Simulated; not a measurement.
# O on Ni (Nickel) (100), part 2 of 4

The task, for Ni (Nickel): prepare the clean (100) slab, then find where and how strongly O adsorbs.

DFT PBE, scalar-relativistic, plane waves, PAW. Earlier steps stand in the parts before.

**4. O put at a top (Ni) site**

input.yaml

```yaml
crystal:
  lattice:
    - [3.5184756067, 0.0, 0.0]
    - [0.0, 3.5184756067, 0.0]
    - [0.0, 0.0, 26.0369512134]
  atoms:
    - { symbol: Ni, position: [0.0, 0.5, 0.326459113], spin: 0.85 }
    - { symbol: Ni, position: [0.5, 0.0, 0.326459113], spin: 0.85 }
    - { symbol: Ni, position: [0.5, 0.5, 0.3940260793], spin: 0.75 }
    - { symbol: Ni, position: [0.0, 0.0, 0.3940260793], spin: 0.75 }
    - { symbol: Ni, position: [0.0, 0.5, 0.461917106], spin: 0.74 }
    - { symbol: Ni, position: [0.5, 0.0, 0.461917106], spin: 0.74 }
    - { symbol: Ni, position: [0.5, 0.5, 0.5301161821], spin: 0.75 }
    - { symbol: Ni, position: [0.0, 0.0, 0.5301161821], spin: 0.75 }
    - { symbol: Ni, position: [0.0, 0.5, 0.5950595956], spin: 0.84 }
    - { symbol: Ni, position: [0.5, 0.0, 0.5950595956], spin: 0.84 }
    - { symbol: O, position: [0.5, 0.0, 0.6680328091], spin: 2.0 }
basis:
  ecutwfc: 420
kpoints:
  mp_grid: { grid: [8, 8, 1] }
hamiltonian:
  xc: pbe
scf:
  occupations: { method: gaussian, width: 0.1 }
output:
  forces: true
  eigenvalues: true
  populations: true
  write_density: true
  write_potential: true
  elf: true
  volumetric_format: npy
magnetization:
  spin_polarized: true
relax:
  adjacent_minimum: "off"
  f_tol: 0.03
  max_steps: 70
  constraints: [{ sites: [0, 1, 2, 3] }]
efield:
  axis: 3
  dipole_correction: true
```

Launch:

```sh
> dft run input.yaml --threads 4 --pin off --max-ram 10240MiB --backend cpu --events-out ev --progress --plain --runs-dir out
```

The log of the run:

```text
Warning: RAYON_NUM_THREADS=4 ignored (pool sized by the plan → 4); use --threads N
Engine: dft, x86_64-unknown-linux-gnu
Pseudopotentials: kind: paw
Pseudopotential: Ni, paw, valence charge 18, recommended cutoff 420 eV (normal), Ni.paw
Pseudopotential: O, paw, valence charge 6, recommended cutoff 420 eV (normal), O.paw
Functional definition: PBE
  parameter kappa = 0.804
  parameter beta = 0.06672455060314922
  exchange = pbe_x(kappa = kappa, mu = beta*pi^2/3)
  correlation = pbe_c(beta = beta)
Crystal: 11 atoms, lattice volume = 322.329 Å³
Basis set: ecut = 420 eV, 6283 PW (Γ), exchange–correlation on 48×48×360 points (8 copies of the dense FFT grid, shifted against one another)
Bands: 118, of which v1, the nominal top of the filled ones, is band 93 counted from 1 (92 counted from 0)
Symmetry: 8 space group operations
k-points: 15 of 64
Non-local potential: Ni, projectors of the file, l = 0: 3, l = 1: 2, l = 2: 3, l = 3: 1
Non-local potential: O, projectors of the file, l = 0: 2, l = 1: 2, l = 2: 1
PAW form: soft (Blöchl's): semilocal exchange-correlation on the pseudo side does not see the compensation charge
PAW one-centre angular grid: Ni, 590 points (default); XC on 64 Gauss nodes
PAW one-centre angular grid: O, 110 points (default); XC on 64 Gauss nodes
Initial density: superposition of atomic densities (neutral atoms: chi_scale 0, normalization atom)
Starting moments: Σ|m| = 9.86 μB on 11 of 11 sites
Initial wavefunctions: pseudopotential atomic-orbital guess
Functional: x = pbe(κ = 0.804, μ = 0.2195149727645171), c = pbe(β = 0.06672455060314922)
SCF iter   1: F=—  HF=-58948.955792 eV  |F-HF|=—  |Δ(HF+E_count)|=         —  Δρ=3.57e-2 (↑1.51e-2 ↓3.57e-2)  dr2=7.88e0  dr2_m=1.18e0  M=9.545 μB ∫|m|=10.003 μB  β_m=1.00  ethr=3.10e-3  p=0.000 e·Å  D=3.41e-7 V/Å  ΔV_dip=-0.00 eV  dr2_dipole=2.42e-1  V_vac-E_F(+/−)=7.19/7.19 eV  ⟨swp⟩=9.1  Hψ=17203  notcnv=0  defer=146
Mixer restart at iter 1: flushing history
efield: sawtooth ramp at fractional position 0.9472 (placed from the atoms, in the widest stretch of the axis that holds none; the zero of the levels goes with the place), width 0.1000; the density the first Hamiltonian is built on has a dipole p = 0.000 e·Å; the dipole correction subtracts the counter field D = 3.41e-7 V/Å, which shifts the + side's vacuum level by -0.00 eV against the − side's; the planar-averaged density in the ramp window peaks in size at 1.8e-5 e/Å³
preconditioner: auto → LDOS  [metal: Δε(μ)=0.003 eV  Ē_g=7.888 eV  σ=0.100 eV  W_gap=0.02  n_scr=80 (ndim 8)  ℏωp=21.3 eV  f_vac=0.577  D(μ)=19.79/eV (n_scr^D=194)]
spin=Collinear: LDOS preconditioning applied to the charge; magnetization (m = ρ↑ − ρ↓) channel mixes plain (no charge-response kernel on spin).
SCF iter   2: F=—  HF=-58950.523161 eV  |F-HF|=—  |Δ(HF+E_count)|=    1.57e0  Δρ=1.25e-2 (↑1.22e-2 ↓1.25e-2)  dr2=1.34e0  dr2_m=4.73e-2  M=9.130 μB ∫|m|=9.998 μB  β_m=0.32  ethr=3.10e-3  p=-0.043 e·Å  D=-2.39e-2 V/Å  ΔV_dip=0.62 eV  dr2_dipole=2.27e-1  V_vac-E_F(+/−)=6.91/6.29 eV  ⟨swp⟩=2.3  Hψ=5686  notcnv=0  defer=432
density mixer auto → msr1: a metal under ldos (density of states about μ 3.53 of a free-electron gas's, 80 screened modes)
SCF iter   3: F=—  HF=-58954.185921 eV  |F-HF|=—  |Δ(HF+E_count)|=    3.66e0  Δρ=7.85e-3 (↑5.63e-3 ↓7.85e-3)  dr2=4.10e-1  dr2_m=3.67e-2  M=9.021 μB ∫|m|=9.938 μB  β_m=0.50  ethr=7.23e-4  p=-0.076 e·Å  D=-4.27e-2 V/Å  ΔV_dip=1.11 eV  dr2_dipole=1.34e-1  V_vac-E_F(+/−)=6.94/5.83 eV  ⟨swp⟩=2.8  Hψ=5716  notcnv=0  defer=433
SCF iter   4: F=—  HF=-58957.834320 eV  |F-HF|=—  |Δ(HF+E_count)|=    3.65e0  Δρ=6.48e-3 (↑4.37e-3 ↓6.48e-3)  dr2=3.29e-1  dr2_m=1.60e-2  M=8.778 μB ∫|m|=9.811 μB  β_m=0.75  ethr=2.21e-4  p=-0.133 e·Å  D=-7.49e-2 V/Å  ΔV_dip=1.95 eV  dr2_dipole=5.82e-2  V_vac-E_F(+/−)=7.25/5.30 eV  ⟨swp⟩=2.5  Hψ=6349  notcnv=0  defer=429
[... 28 lines left out ...]
SCF converged after 11 iterations
Magnetization: 7.6706 μB (96.8353 up, 89.1647 down)
Absolute magnetization: 8.6678 μB (∫|ρ↑−ρ↓|, with the PAW one-centre terms)
Spin contamination: 0.0998 ħ² per cell (⟨S²⟩ above its minimum at these occupations)
Per-site moments (μB) at R_I (Å): [(0.7668059302380947, 1.0262744088865217), (0.7738166611042592, 1.0262744088865217), (0.6943730394134259, 1.0262374447549332), (0.6943730394134257, 1.0262374447549332), (0.6942826195425534, 1.025636984806103), (0.6879520889662453, 1.0262374447549332), (0.7069728256948925, 1.0124537614979856), (0.7069728256948925, 1.0124537614979856), (0.782166353913951, 1.0267804652786443), (0.8120038711305779, 0.677416161255877), (0.5536564015725427, 0.677416161255877)]
Free energy (F): -58959.371577 eV
Harris-Foulkes:  -58959.371577 eV  (|F-HF|=5.99e-8)
Internal energy: -58959.279667 eV  (E = F + TS)
E sigma→0 (E₀):  -58959.325622 eV
Entropy (-TS):   -0.091910 eV (-8.355 meV/atom)
Fermi energy:    2.392051 eV
Dipole field:    D = -0.093186 V/Å  (p = -0.165992 e·Å, saw-weighted, corrected)
Work function:   Φ+ = 7.3453 eV   Φ− = 4.9191 eV
Levels:          The Fermi level and band energies are counted from a zero that moves with the ramp; work functions are not
--- Per-component energies (eV) ---
  E_band       = -5707.570151
  E_kinetic    = 2984.024299
  E_local      = -500046.411582  (includes V_loc(G=0)·N_el)
  E_nonlocal   = 6414.930738
  E_hartree    = 245714.135828
  E_xc         = -913.376899
  E_vxc        = -1176.033178  (∫ρ·V_xc dr)
  E_paw        = -16461.376466  (= ΣΔE_a)
  E_vpaw       = -5299.271919  (= ΣTr[D̂ρ^β])
  E_aug_tail   = 0.007500  (compensation charges beyond the density's cutoff)
  E_efield     = 0.007734  (sawtooth field / dipole correction)
  E_vefield    = -13.128620  (∫n·V_field dr)
  E_ewald      = 203348.779182
  E_smearing   = -0.091910  (= −TS)
  E_closure    = 0.000000  (closes the sum)
  Σ components = -58959.371577   (vs F -58959.371577, Δ=0.00e0)
--- Forces (eV/Å), atoms counted from 1 ---
  atom   1  Ni     0.00000000     0.00000000     0.33058032
  atom   2  Ni    -0.00000000     0.00000000     0.34282958
  atom   3  Ni     0.00000000     0.00000000    -0.33741654
  atom   4  Ni     0.00000000     0.00000000    -0.33741654
  atom   5  Ni     0.00000000     0.00000000     0.00008025
  atom   6  Ni    -0.00000000     0.00000000     0.00084669
  atom   7  Ni    -0.00000000     0.00000000     0.00014448
  atom   8  Ni     0.00000000     0.00000000     0.00014448
  atom   9  Ni    -0.00000000     0.00000000     0.00049467
  atom  10  Ni     0.00000000     0.00000000    -0.00424409
  atom  11  O     -0.00000000     0.00000000     0.00400889
  max |Σ_I F_I| component: 5.22e-5 eV/Å
--- Band table (eV; the first three rows and the last of 30) ---
[... 4 lines left out ...]
--- Relaxed structure (7 steps of the walk, 7 accepted, 0 SCFs on fresh bases) ---
  F+E_penalty+E_count = -58959.37157712 eV   max|allowed force component| = 4.244e-3 eV/Å
  atoms:
    - { symbol: Ni, position: [0.0, 0.5, 0.326459113] }
    - { symbol: Ni, position: [0.5, 0.0, 0.326459113] }
    - { symbol: Ni, position: [0.5, 0.5, 0.39402607929999994] }
    - { symbol: Ni, position: [0.0, 0.0, 0.39402607929999994] }
    - { symbol: Ni, position: [1.731932631011791e-35, 0.5, 0.46215942373719276] }
    - { symbol: Ni, position: [0.5, 0.0, 0.4615881782166491] }
    - { symbol: Ni, position: [0.5, 0.5, 0.5296424315189271] }
    - { symbol: Ni, position: [4.201540271528604e-35, 0.0, 0.5296424315189271] }
    - { symbol: Ni, position: [4.960597165367105e-35, 0.5, 0.5983781159628483] }
    - { symbol: Ni, position: [0.5, 0.0, 0.5953769801184075] }
    - { symbol: O, position: [0.5, 0.0, 0.6584496871924511] }
--- Löwdin populations: 11 sites ---
  site symbol       q [e]    m [muB]
     0     Ni     17.8108     0.7602
     1     Ni     17.8080     0.7674
     2     Ni     17.7700     0.6837
     3     Ni     17.7700     0.6837
     4     Ni     17.7736     0.6819
     5     Ni     17.7868     0.6772
     6     Ni     17.7816     0.7022
     7     Ni     17.7816     0.7022
     8     Ni     17.5935     0.7518
     9     Ni     17.4885     0.8005
    10      O      6.5141     0.7834
  spilling = 0.011407 (of n_electrons = 186.000000)
```

It took 3.7 min on 4 threads of Intel Xeon 6975P-C (Granite Rapids), shared host; peak memory 1.9 GiB.

The steps of the relaxation:

| step | E - E(step 1) (eV/cell) | largest force component (eV/Å) |
| --- | --- | --- |
| 1 | 0.0000 | 3.6374 |
| 2 | -0.4102 | 2.8355 |
| 3 | -0.5666 | 1.0492 |
| 4 | -0.6202 | 0.9979 |
| 5 | -0.6498 | 0.0548 |
| 6 | -0.6499 | 0.0548 |
| 7 | -0.6500 | 0.0042 |

Step 1 is the start.

From the log: work function 7.35 eV (top face), 4.92 eV (bottom face); dipole along +c -0.166 e·Å per cell.

Plane-averaged electrostatic potential energy of an electron across the slab, counted from the Fermi level:

z (Å), V (eV) and a bar:
```
     2.60       4.92 ###########################
     2.89       4.92 ###########################
     3.47       4.92 ###########################
     3.76       4.92 ###########################
     4.34       4.92 ###########################
     4.63       4.92 ###########################
     5.21       4.91 ###########################
     5.50       4.90 ###########################
     6.08       4.84 ###########################
     6.36       4.75 ###########################
     6.65       4.57 ###########################
     7.23       3.37 #########################
     7.52       1.65 #######################
     8.10     -11.38 #######
     8.39     -16.84 
     8.97      -9.78 #########
     9.26      -3.24 #################
     9.84     -11.20 #######
    10.13     -16.80 #
    10.70     -10.65 ########
    10.99      -3.75 ################
    11.28      -3.60 #################
    11.86     -16.45 #
    12.15     -16.89 
    12.73      -4.30 ################
    13.02      -3.20 #################
    13.60     -16.09 #
    13.89     -17.18 
    14.46      -5.04 ###############
    14.75      -3.28 #################
    15.04      -9.36 ##########
    15.62     -17.23 
    15.91     -12.39 ######
    16.49       0.97 ######################
    16.78       0.59 ######################
    17.36       1.40 #######################
    17.65       4.35 ##########################
    18.23       7.09 ##############################
    18.52       7.26 ##############################
    19.09       7.34 ##############################
    19.38       7.34 ##############################
    19.67       7.34 ##############################
    20.25       7.35 ##############################
    20.54       7.35 ##############################
    21.12       7.35 ##############################
    21.41       7.35 ##############################
    21.99       7.35 ##############################
    22.28       7.35 ##############################
    22.85       7.35 ##############################
    23.14       7.35 ##############################
```

Site by site:

```csv
atom,moment in the atom's sphere (μB),Löwdin electrons
Ni1,0.77,17.81
Ni2,0.77,17.81
Ni3,0.69,17.77
Ni4,0.69,17.77
Ni5,0.69,17.77
Ni6,0.69,17.79
Ni7,0.71,17.78
Ni8,0.71,17.78
Ni9,0.78,17.59
Ni10,0.81,17.49
O11,0.55,6.51
```

The Löwdin counts miss 2.12 of the 186 electrons, which the atomic orbitals do not span, so they are no charges.

Density in a lattice plane of the grid's cell (edges 3.52 and 26.04 Å, at 0.000 of the third edge), which holds Ni and O.

Ten even steps from ' ' (-0.01 e/Å³) to '@' (48.73 e/Å³):
```
            
            
            
            
            
            
      ..    
      @@    
..          
            
      ++    
@@          
            
            
            
            
            
            
            
            
```
Columns run along the first of these edges and rows up along the second, over one cell in 6 and 20 even steps from the bottom left corner. Atoms in the plane (fractional): Ni at (0.50, 0.33), Ni at (0.00, 0.39), Ni at (0.50, 0.46), Ni at (0.00, 0.53), Ni at (0.50, 0.60), O at (0.50, 0.66).

ELF in the same plane.

Ten even steps from '0' (0.00) to '9' (0.80):
```
000000
000000
000000
000000
000000
016861
039593
223832
423232
222222
323632
832223
232323
322322
000000
000000
000000
000000
000000
000000
```
Columns run along the first of these edges and rows up along the second, over one cell in 6 and 20 even steps from the bottom left corner. Atoms in the plane (fractional): Ni at (0.50, 0.33), Ni at (0.00, 0.39), Ni at (0.50, 0.46), Ni at (0.00, 0.53), Ni at (0.50, 0.60), O at (0.50, 0.66).

Both are smooth fields of the valence electrons: close to the nuclei they are not physical.

Spin density (up less down) in a lattice plane of the grid's cell (edges 3.52 and 26.04 Å, at 0.000 of the third edge), which holds Ni and O.

Ten even steps from '0' (-0.01 e/Å³) to '9' (3.28 e/Å³):
```
000000
000000
000000
000000
000000
000000
000100
000900
000000
000000
000300
600000
000000
000000
000000
000000
000000
000000
000000
000000
```
Columns run along the first of these edges and rows up along the second, over one cell in 6 and 20 even steps from the bottom left corner. Atoms in the plane (fractional): Ni at (0.50, 0.33), Ni at (0.00, 0.39), Ni at (0.50, 0.46), Ni at (0.00, 0.53), Ni at (0.50, 0.60), O at (0.50, 0.66).

The highest ELF values outside the cores: 0.87 beside O, off the lines to its neighbours, 0.6 Å from O.

(Part 2 of 4 ends here.)
